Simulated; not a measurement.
# Eu (Im-3m): the volume at zero pressure, part 4 of 4

Aim: the volume at which the pressure of Eu (Im-3m) vanishes. The run doesn't test whether this is the element's stable form.

DFT PBE+U (U_eff = 6 eV on Eu 4f), scalar-relativistic, plane waves, PAW.

## (6) A new volume, run 5

The input, input.yaml:

```yaml
crystal:
  lattice:
    - [-2.2747587157, 2.2747587157, 2.2747587157]
    - [2.2747587157, -2.2747587157, 2.2747587157]
    - [2.2747587157, 2.2747587157, -2.2747587157]
  atoms:
    - { symbol: Eu, position: [0.0, 0.0, 0.0], spin: 7.93 }
basis:
  ecutwfc: 300
  ecutrho_ratio: 4
kpoints:
  mp_grid: { grid: [6, 6, 6] }
hamiltonian:
  xc: pbe
  hubbard:
    sites:
      - { species: Eu, l: f, u_eff: 6.0, starting_ns: start.occupation_matrices }
    ns_hold: { iters: 6 }
scf:
  occupations: { method: gaussian, width: 0.05 }
  lower_state_search: "off"
output:
  forces: true
  stress: true
  eigenvalues: true
  populations: true
  hubbard: { sites: [{ species: Eu, l: f }] }
magnetization:
  spin_polarized: true
```

start.occupation_matrices holds the open shells' occupation matrices from the neighbouring geometry.

Launch:

```sh
dft run input.yaml --threads 1 --pin off --max-ram 2560MiB --backend cpu --events-out ev --progress --plain --runs-dir out
```

The log of the run:

```text
Warning: basis.ecutwfc = 300 eV is below the records' recommended 420 eV, and the density's cutoff is lower with it unless basis.ecutrho_ratio is high enough to keep the records' density cutoff: compare with a run at a higher cutoff
Warning: basis.ecutrho_ratio = 4 (ecutrho = 1200 eV) is below the records' recommended 1680 eV
Warning: RAYON_NUM_THREADS=1 ignored (pool sized by the plan → 1); use --threads N
Eu: projections on atomic orbitals take those of the free atom [Kr 4d10] 4f7 5s2 5p6 5d0 6s2, of charge +0.00 (hamiltonian.pseudopotentials.projection_atoms); the dataset's partial waves leave at most 1.0e-3 of an orbital's norm unspanned inside its sphere
hamiltonian.hubbard.sites[].starting_ns: atoms 0 take their starting occupation matrices from start.occupation_matrices, whose run converged (SHA-256 )
Engine: dft, aarch64-unknown-linux-gnu
Pseudopotentials: kind: paw
Pseudopotential: Eu, paw, valence charge 17, recommended cutoff 420 eV (normal), Eu.paw
Functional definition: PBE
  parameter kappa = 0.804
  parameter beta = 0.06672455060314922
  exchange = pbe_x(kappa = kappa, mu = beta*pi^2/3)
  correlation = pbe_c(beta = beta)
Crystal: 1 atoms, lattice volume = 47.083 Å³
Basis set: ecut = 300 eV, 555 PW (Γ), exchange–correlation on 48×48×48 points (8 copies of the dense FFT grid, shifted against one another)
Bands: 17, of which v1, the nominal top of the filled ones, is band 9 counted from 1 (8 counted from 0)
Symmetry: 48 space group operations
Space group: Im-3m (ITA 229), of the structure as read, at distance tolerance 3.6e-5 Å
Magnetic group: BNS 229.140 (UNI 1642), of the structure as read, at distance tolerance 3.6e-5 Å
k-points: 16 of 216
Non-local potential: Eu, projectors of the file, l = 0: 3, l = 1: 2, l = 2: 2, l = 3: 3
PAW form: soft (Blöchl's): semilocal exchange-correlation on the pseudo side does not see the compensation charge
PAW one-centre angular grid: Eu, 590 points (default); XC on 64 Gauss nodes
Initial density: superposition of atomic densities (chi_scale 0.1, normalization cell)
Starting moments: Σ|m| = 7.93 μB on 1 of 1 site
Initial wavefunctions: pseudopotential atomic-orbital guess
Functional: x = pbe(κ = 0.804, μ = 0.2195149727645171), c = pbe(β = 0.06672455060314922)
SCF iter   1: F=—  HF=-8764.438551 eV  |F-HF|=—  |Δ(HF+E_count)|=         —  Δρ=2.77e-1 (↑2.77e-1 ↓2.03e-1)  dr2=2.67e0  dr2_m=2.48e1  M=8.239 μB ∫|m|=8.239 μB  β_m=1.00  ethr=3.10e-3  ⟨swp⟩=4.7  Hψ=2259  notcnv=0
preconditioner: auto → Kerker (q_TF=auto, 2.302 Å⁻¹)  [metal: Δε(μ)=0.038 eV  Ē_g=11.295 eV  σ=0.050 eV  W_gap=0.37  n_scr=12 (ndim 8)  ℏωp=18.7 eV  f_vac=0.000  D(μ)=3.84/eV (n_scr^D=42)]
spin=Collinear: Kerker preconditioning applied to the charge; magnetization (m = ρ↑ − ρ↓) channel mixes plain (no charge-response kernel on spin).
SCF iter   2: F=—  HF=-8759.081209 eV  |F-HF|=—  |Δ(HF+E_count)|=    5.36e0  Δρ=5.47e-2 (↑5.47e-2 ↓1.82e-2)  dr2=6.65e-1  dr2_m=5.34e-1  M=7.796 μB ∫|m|=7.796 μB  β_m=0.30  ethr=3.10e-3  ⟨swp⟩=3.0  Hψ=1609  notcnv=0  defer=31
SCF iter   3: F=—  HF=-8762.270528 eV  |F-HF|=—  |Δ(HF+E_count)|=    3.19e0  Δρ=2.26e-2 (↑2.26e-2 ↓1.19e-2)  dr2=9.96e-2  dr2_m=1.19e-1  M=7.694 μB ∫|m|=7.694 μB  β_m=0.30  ethr=3.10e-3  ⟨swp⟩=2.9  Hψ=1509  notcnv=0  defer=34
SCF iter   4: F=—  HF=-8764.355471 eV  |F-HF|=—  |Δ(HF+E_count)|=    2.08e0  Δρ=9.25e-3 (↑7.50e-3 ↓9.25e-3)  dr2=9.73e-3  dr2_m=2.85e-2  M=7.644 μB ∫|m|=7.644 μB  β_m=0.30  ethr=5.86e-4  ⟨swp⟩=3.3  Hψ=1460  notcnv=0  defer=40
SCF iter   5: F=—  HF=-8765.253956 eV  |F-HF|=—  |Δ(HF+E_count)|=   8.98e-1  Δρ=7.06e-3 (↑5.56e-3 ↓7.06e-3)  dr2=1.10e-3  dr2_m=1.65e-2  M=7.599 μB ∫|m|=7.599 μB  β_m=0.30  ethr=5.72e-5  ⟨swp⟩=2.6  Hψ=1107  notcnv=0  defer=44
SCF iter   6: F=—  HF=-8765.783847 eV  |F-HF|=—  |Δ(HF+E_count)|=   5.30e-1  Δρ=4.25e-3 (↑4.06e-3 ↓4.25e-3)  dr2=4.63e-4  dr2_m=7.23e-3  M=7.568 μB ∫|m|=7.568 μB  β_m=0.30  ethr=6.48e-6  ⟨swp⟩=2.8  Hψ=1109  notcnv=0  defer=44
SCF iter   7: F=—  HF=-8766.011510 eV  |F-HF|=—  |Δ(HF+E_count)|=   2.28e-1  Δρ=2.86e-3 (↑2.86e-3 ↓2.81e-3)  dr2=1.39e-4  dr2_m=3.42e-3  M=7.544 μB ∫|m|=7.544 μB  β_m=0.30  ethr=2.72e-6  ⟨swp⟩=2.8  Hψ=1052  notcnv=0  defer=44
Mixer restart at iter 7: flushing history
SCF iter   8: F=—  HF=-8766.115087 eV  |F-HF|=—  |Δ(HF+E_count)|=         —  Δρ=2.75e-3 (↑2.75e-3 ↓2.14e-3)  dr2=7.13e-4  dr2_m=2.35e-3  M=7.531 μB ∫|m|=7.531 μB  β_m=0.30  ethr=8.16e-7  ⟨swp⟩=2.5  Hψ=1098  notcnv=0  defer=44
SCF iter   9: F=—  HF=-8766.164765 eV  |F-HF|=—  |Δ(HF+E_count)|=   4.97e-2  Δρ=1.82e-3 (↑1.82e-3 ↓1.63e-3)  dr2=2.23e-4  dr2_m=1.20e-3  M=7.525 μB ∫|m|=7.525 μB  β_m=0.30  ethr=8.16e-7  ⟨swp⟩=2.4  Hψ=977  notcnv=0  defer=44
Mixer restart at iter 9: flushing history
spin-set hold released at iteration 9 (site moments contracting): the magnetisation degrees of freedom join the quasi-Newton model from the next iteration; the mixer history was flushed
SCF iter  10: F=—  HF=-8766.189398 eV  |F-HF|=—  |Δ(HF+E_count)|=   2.46e-2  Δρ=1.32e-3 (↑1.32e-3 ↓1.28e-3)  dr2=9.20e-5  dr2_m=6.92e-4  M=7.522 μB ∫|m|=7.522 μB  β_m=0.63  ethr=8.16e-7  ⟨swp⟩=2.1  Hψ=952  notcnv=0  defer=44
SCF iter  11: F=—  HF=-8766.214601 eV  |F-HF|=—  |Δ(HF+E_count)|=   2.52e-2  Δρ=3.75e-4 (↑3.29e-4 ↓3.75e-4)  dr2=9.60e-6  dr2_m=5.20e-5  M=7.513 μB ∫|m|=7.513 μB  β_m=0.79  ethr=5.41e-7  ⟨swp⟩=3.1  Hψ=1144  notcnv=0  defer=44
SCF iter  12: F=—  HF=-8766.214701 eV  |F-HF|=—  |Δ(HF+E_count)|=   1.00e-4  Δρ=2.29e-4 (↑2.29e-4 ↓7.20e-5)  dr2=7.97e-6  dr2_m=9.43e-6  M=7.512 μB ∫|m|=7.512 μB  β_m=0.80  ethr=5.65e-8  ⟨swp⟩=2.2  Hψ=884  notcnv=0  defer=44
SCF iter  13: F=—  HF=-8766.214702 eV  |F-HF|=—  |Δ(HF+E_count)|=   1.16e-6  Δρ=6.75e-5 (↑6.75e-5 ↓2.88e-5)  dr2=3.56e-6  dr2_m=3.63e-7  M=7.511 μB ∫|m|=7.511 μB  β_m=0.66  ethr=4.69e-8  ⟨swp⟩=2.0  Hψ=804  notcnv=0  defer=44
SCF iter  14: F=—  HF=-8766.214701 eV  |F-HF|=—  |Δ(HF+E_count)|=   9.39e-7  Δρ=2.64e-5 (↑2.64e-5 ↓1.19e-5)  dr2=6.47e-7  dr2_m=5.74e-8  M=7.511 μB ∫|m|=7.511 μB  β_m=0.83  ethr=2.09e-8  ⟨swp⟩=2.1  Hψ=703  notcnv=0  defer=44
iter 15 met the thresholds in force, and the SCF goes on: an eigenvalue changes by 1.11 meV, over its tolerance of 0.50 meV (output.eigenvalues, Limitations)
SCF iter  15: F=-8766.214701 eV  HF=-8766.214701 eV  |F-HF|=3.06e-8  |Δ(HF+E_count)|=   5.97e-8  Δρ=4.67e-6 (↑4.67e-6 ↓2.26e-6)  dr2=2.44e-8  dr2_m=1.42e-9  M=7.511 μB ∫|m|=7.511 μB  β_m=0.76  ethr=5.88e-10  ⟨swp⟩=8.2  Hψ=2813  notcnv=0
SCF iter  16: F=-8766.214701 eV  HF=-8766.214701 eV  |F-HF|=1.82e-11  |Δ(HF+E_count)|=   2.96e-9  Δρ=4.15e-7 (↑3.77e-7 ↓4.15e-7)  dr2=2.40e-10  dr2_m=2.23e-11  M=7.511 μB ∫|m|=7.511 μB  ethr=1.43e-10  ⟨swp⟩=2.4  Hψ=1740  notcnv=0
SCF 1 converged in 16 iterations: F = -8766.214701 eV  dr2 = 2.40e-10
SCF converged after 16 iterations
an eigenvalue changed by more than its tolerance at an iteration that met the thresholds in force, so the SCF went on 1 time: the last check found none over its tolerance
Magnetization: 7.5112 μB (12.2556 up, 4.7444 down)
Absolute magnetization: 7.5112 μB (∫|ρ↑−ρ↓|, with the PAW one-centre terms)
Spin contamination: 0.0044 ħ² per cell (⟨S²⟩ above its minimum at these occupations)
Per-site moments (μB) at R_I (Å): [(7.211508283943387, 1.6252490391029173)]
Free energy (F): -8766.214701 eV
Harris-Foulkes:  -8766.214701 eV  (|F-HF|=1.82e-11)
Internal energy: -8766.213146 eV  (E = F + TS)
E sigma→0 (E₀):  -8766.213924 eV
Entropy (-TS):   -0.001555 eV (-1.555 meV/atom)
Fermi energy:    8.018498 eV
--- Per-component energies (eV) ---
  E_band       = -79.013032
  E_kinetic    = 346.558333
  E_local      = -2271.561808  (includes V_loc(G=0)·N_el)
  E_nonlocal   = 485.400818
  E_hartree    = 906.798714
  E_xc         = -174.360398
  E_vxc        = -199.129107  (∫ρ·V_xc dr)
  E_hubbard    = 0.053751  (on-site DFT+U / exact-exchange correction)
  E_vhub       = -20.844340  (the Hubbard potential's part of the band-sum identity)
  E_paw        = -6394.677557  (= ΣΔE_a)
  E_vpaw       = -233.033604  (= ΣTr[D̂ρ^β])
  E_aug_tail   = -0.000004  (compensation charges beyond the density's cutoff)
  E_ewald      = -1664.424995
  E_smearing   = -0.001555  (= −TS)
  E_closure    = 0.000000  (closes the sum)
  Σ components = -8766.214701   (vs F -8766.214701, Δ=0.00e0)
--- Specified on-site occupations, and those of the state reported ---
  electrons in the specified blocks: 6.9835 specified, 6.9839 found
  site 0 (l=f) ↑: largest change of an orbital's occupation 0.0001; electrons 6.9825 specified, 6.9830 found; spectral distance 0.0002
  site 0 (l=f) ↓: largest change of an orbital's occupation 0.0000; electrons 0.0010 specified, 0.0010 found; spectral distance 0.0000
--- Forces (eV/Å), atoms counted from 1 ---
  atom   1  Eu     0.00000000    -0.00000000     0.00000000
  max |Σ_I F_I| component: 5.34e-32 eV/Å
--- Stress (GPa, compression-positive) ---
       -0.014100      -0.000000      -0.000000
        0.000000      -0.014100       0.000000
        0.000000      -0.000000      -0.014100
  P = ⅓ Tr σ = -0.0141 GPa (-0.141 kbar)
--- Band table (eV; the first three rows and the last of 32) ---
  k-point 0 ↑: bands = ["-33.2758", "-11.9748", "-11.9748", "-11.9748", "3.7741", "5.0758", "5.0758", "5.0758", "5.2205", "5.2205", "5.2205", "5.2729", "9.8676", "9.8676", "9.8676", "11.3643", "11.3643"]
  k-point 1 ↑: bands = ["-33.2711", "-12.0574", "-12.0015", "-11.9750", "4.3287", "5.0803", "5.0869", "5.0979", "5.1985", "5.2057", "5.2123", "5.2459", "9.4840", "9.5382", "10.4594", "11.0494", "11.4057"]
  k-point 2 ↑: bands = ["-33.2593", "-12.2172", "-12.0548", "-11.9757", "5.0779", "5.1180", "5.1543", "5.1676", "5.1853", "5.2132", "5.2424", "5.6540", "8.6598", "8.8541", "11.2804", "11.6607", "12.0391"]
  k-point 15 ↓: bands = ["-30.0154", "-9.8008", "-9.8008", "-9.8008", "7.9759", "7.9759", "13.1266", "13.1266", "13.1266", "14.2910", "14.2910", "14.2910", "15.5982", "16.0261", "16.0261", "16.0261", "16.0829"]
Occupation matrices written to <dir>
--- Löwdin populations: 1 site ---
  site symbol       q [e]    m [muB]
     0     Eu     16.9683     7.4992
  spilling = 0.001862 (of n_electrons = 17.000000)
--- Occupation matrices: 1 shell (run DFT+U table (all-electron-ortho-atomic); ε = 4.68e-6) ---
  Eu0 f_4F: site group Oh (m-3m)
  Eu0 f_4F up     Tr n = 6.9830  λ = 0.997 0.997 0.997 0.998 0.998 0.998 0.998  [3× z(x2-y2) 0.33 (T2u 1.00) T2u(1.00) | xyz 1.00 (A2u 1.00) A2u(1.00) | 3× z3 0.33 (T1u 1.00) T1u(1.00)]
  Eu0 f_4F dn     Tr n = 0.0010  λ = 0.000 0.000 0.000 0.000 0.000 0.000 0.000  [3× z(x2-y2) 0.33 (T2u 1.00) T2u(1.00) | 3× z3 0.33 (T1u 1.00) T1u(1.00) | xyz 1.00 (A2u 1.00) A2u(1.00)]
  specified occupation → Eu0 f_4F up: matrix, ‖Δ‖_F = 0.0002, Tr Δ = -0.0005, displaced = 0.0002, d_λ = 0.0002; orbital distance = 0.0000
  specified occupation → Eu0 f_4F dn: matrix, ‖Δ‖_F = 0.0000, Tr Δ = +0.0000, displaced = 0.0000, d_λ = 0.0000; orbital distance = 0.0000
  Tr n, λ and their labels are of the run-group-symmetrised matrices; stabiliser: 48 of 96 elements of G0×{1,Θ} (closed), max defect 4.0e-15 at τ = 9.9e-7
```

It took 2.7 s on 1 thread of Arm Neoverse V2, shared host; peak memory 0.28 GiB.

Result: volume 47.083 Å³/atom, pressure -0.01 GPa, metallic, moments in the atoms' spheres Eu 7.21 μB.

## (7) The runs together

| run | functional | volume (Å³/atom) | pressure (GPa) | energy from the first of its functional (meV/atom) | k mesh |
| --- | --- | --- | --- | --- | --- |
| 1 | PBE | 48.859 | -0.05 | 0.0 | 4×4×4 |
| 2 | PBE | 48.859 | -0.44 | 20.9 | 6×6×6 |
| 3 | PBE | 48.663 | -0.41 | 17.9 | 6×6×6 |
| 4 | PBE | 46.662 | 0.12 | 16.4 | 6×6×6 |
| 5 | PBE | 47.083 | -0.01 | 14.8 | 6×6×6 |

## (8) What came out

The summary covers parts 1 to 4. Changes of volume or cell count from the first structure of part 1.

| quantity | value |
| --- | --- |
| volume | 47.083 Å³/atom |
| pressure | -0.01 GPa |
| conventional cell | a = 4.550 Å, b = 4.550 Å, c = 4.550 Å, α = 90.00°, β = 90.00°, γ = 90.00° |
| gap on the mesh | none (metal) |
| moments in the spheres | Eu 7.21 μB |

The volume went from 48.86 to 47.08 Å³/atom (-3.6 %), where 0.01 GPa is left. Only the order of the starting moments is followed; others weren't tried in this session. Open d and f shells can converge to several self-consistent states; these numbers belong to the ones reached here. Spin–orbit coupling is left out, though the cell holds Eu; it splits the 4f levels.

These runs use a low cutoff (300 eV) and a coarse mesh on purpose, to show what cheap settings give: their numbers aren't properties of the material.
